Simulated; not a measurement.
LaMgO3:

```
La Mg O
1.0
     3.94579    0.00000    0.00000
     0.00000    3.94579    0.00000
     0.00000    0.00000    3.94579
La Mg O
1 1 3
Direct
  0.00000 0.00000 0.00000
  0.50000 0.50000 0.50000
  0.00000 0.50000 0.50000
  0.50000 0.00000 0.50000
  0.50000 0.50000 0.00000
```

The cell comes from a database or a generator and needn't be the stable form of this composition.

- Program: an electronic-structure code
- Task: relaxation of cell and atoms
- Functional: PBEsol
- Potentials or basis: built-in PAW
- Cutoff: 420 eV (not typed: the program's choice for these potentials)
- k mesh: 7 × 7 × 7
- Occupations: fermi-dirac, width 0.05 eV
- Spin: no spin polarisation

At the start: volume 12.29 Å³/atom.

Task: How do energy, volume and symmetry change on relaxing?

Result: It ends after 7 steps and the volume is 11.77 Å³/atom (-4.2 %); space group Pm-3m (No. 221, to 0.05 Å).

The path:
```tsv
step	energy change (eV)	largest force (eV/Å)	volume (Å³)
1	0.0000	0.0000	61.43
2	-0.0520	0.0000	59.51
3	-0.0570	0.0000	58.90
4	-0.0569	0.0000	58.94
5	-0.0491	0.0000	58.94
6	-0.0495	0.0000	58.85
7	-0.0494	0.0000	58.85
```

Final structure:
```
La Mg O
1.0
     3.88961    0.00000    0.00000
     0.00000    3.88961    0.00000
     0.00000    0.00000    3.88961
La Mg O
1 1 3
Direct
  0.00000 0.00000 0.00000
  0.50000 0.50000 0.50000
  0.00000 0.50000 0.50000
  0.50000 0.00000 0.50000
  0.50000 0.50000 0.00000
```

Caveat: the plane-wave basis is chosen anew once the cell has moved, so the energies of steps on either side of that aren't comparable; the pressure holds a Pulay correction of +0.6 GPa for the finite cutoff; an odd number of electrons without spin polarisation forces a metal; a magnetic or distorted state may lie lower; the PAW data sets come from PBE, with cores solved anew for the run's functional, which leaves a small shift of forces and pressure.

Run time: a run of the PBEsol cell relaxation behind this (5 atoms in its input) needed 11 s on one thread of Intel Xeon at 2.3 GHz, with a peak memory of 0.39 GiB. The command was `dft run input.yaml --threads 1 --pin off --max-ram 3584MiB --backend cpu --events-out ev --progress --plain --runs-dir out`. The host was shared, so the time is rough. The program was a development build.
